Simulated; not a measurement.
Program: an electronic-structure code.

Input:

```yaml
crystal:
  lattice:
    - [-5.703069, -3.286075, 0.0]
    - [5.703069, -3.286075, 0.0]
    - [-1.924271, 0.0, 6.247963]
  atoms:
    - { symbol: Nb, position: [0.0026809, 0.4973191, 0.9990678] }
    - { symbol: Mo, position: [0.4982102, 0.5017898, 0.9992549] }
    - { symbol: S, position: [0.2940835, 0.7059165, 0.2490042] }
    - { symbol: S, position: [0.789359, 0.710641, 0.2425637] }
    - { symbol: S, position: [0.8713411, 0.6286589, 0.7562169] }
    - { symbol: S, position: [0.3783263, 0.6216737, 0.7498914] }
    - { symbol: Nb, position: [0.5026809, 0.9973191, 0.9990678] }
    - { symbol: Mo, position: [0.9982102, 0.0017898, 0.9992549] }
    - { symbol: S, position: [0.7940835, 0.2059165, 0.2490042] }
    - { symbol: S, position: [0.289359, 0.210641, 0.2425637] }
    - { symbol: S, position: [0.3713411, 0.1286589, 0.7562169] }
    - { symbol: S, position: [0.8783263, 0.1216737, 0.7498914] }
basis:
  ecutwfc: 420.0
kpoints:
  mp_grid: { grid: [3, 3, 3] }
hamiltonian:
  xc: pbe
  dispersion: d3bj
scf:
  occupations: { method: fermi_dirac, width: 0.24 }
  lower_state_search: "off"
  max_iter: 67
md:
  timestep: 2
  n_steps: 25
  ensemble: nve
  temperature: 300.0
  initial_velocities: maxwell_boltzmann
  seed: 709419
  friction: 0.02
  temperature_schedule: [{ n_steps: 10, end_temperature: 100.0 }]
```

Launched with:

```bash
$ dft run input.yaml --threads 2 --pin off --max-ram 5120MiB --backend cpu --events-out ev --progress --plain --runs-dir out
```

Task: What does the program answer?

Result: The input was rejected before any iteration.

```
Error: invalid value for `md.friction`: only applies to ensemble: nvt_langevin or npt_langevin — drop it or switch ensemble
```

Time and hardware: the PBE-D3(BJ) dynamics run behind this (12 atoms in its input) lasted 0.03 s of wall time on 2 threads of Arm Neoverse V2. The host was shared, and the program was a development build.
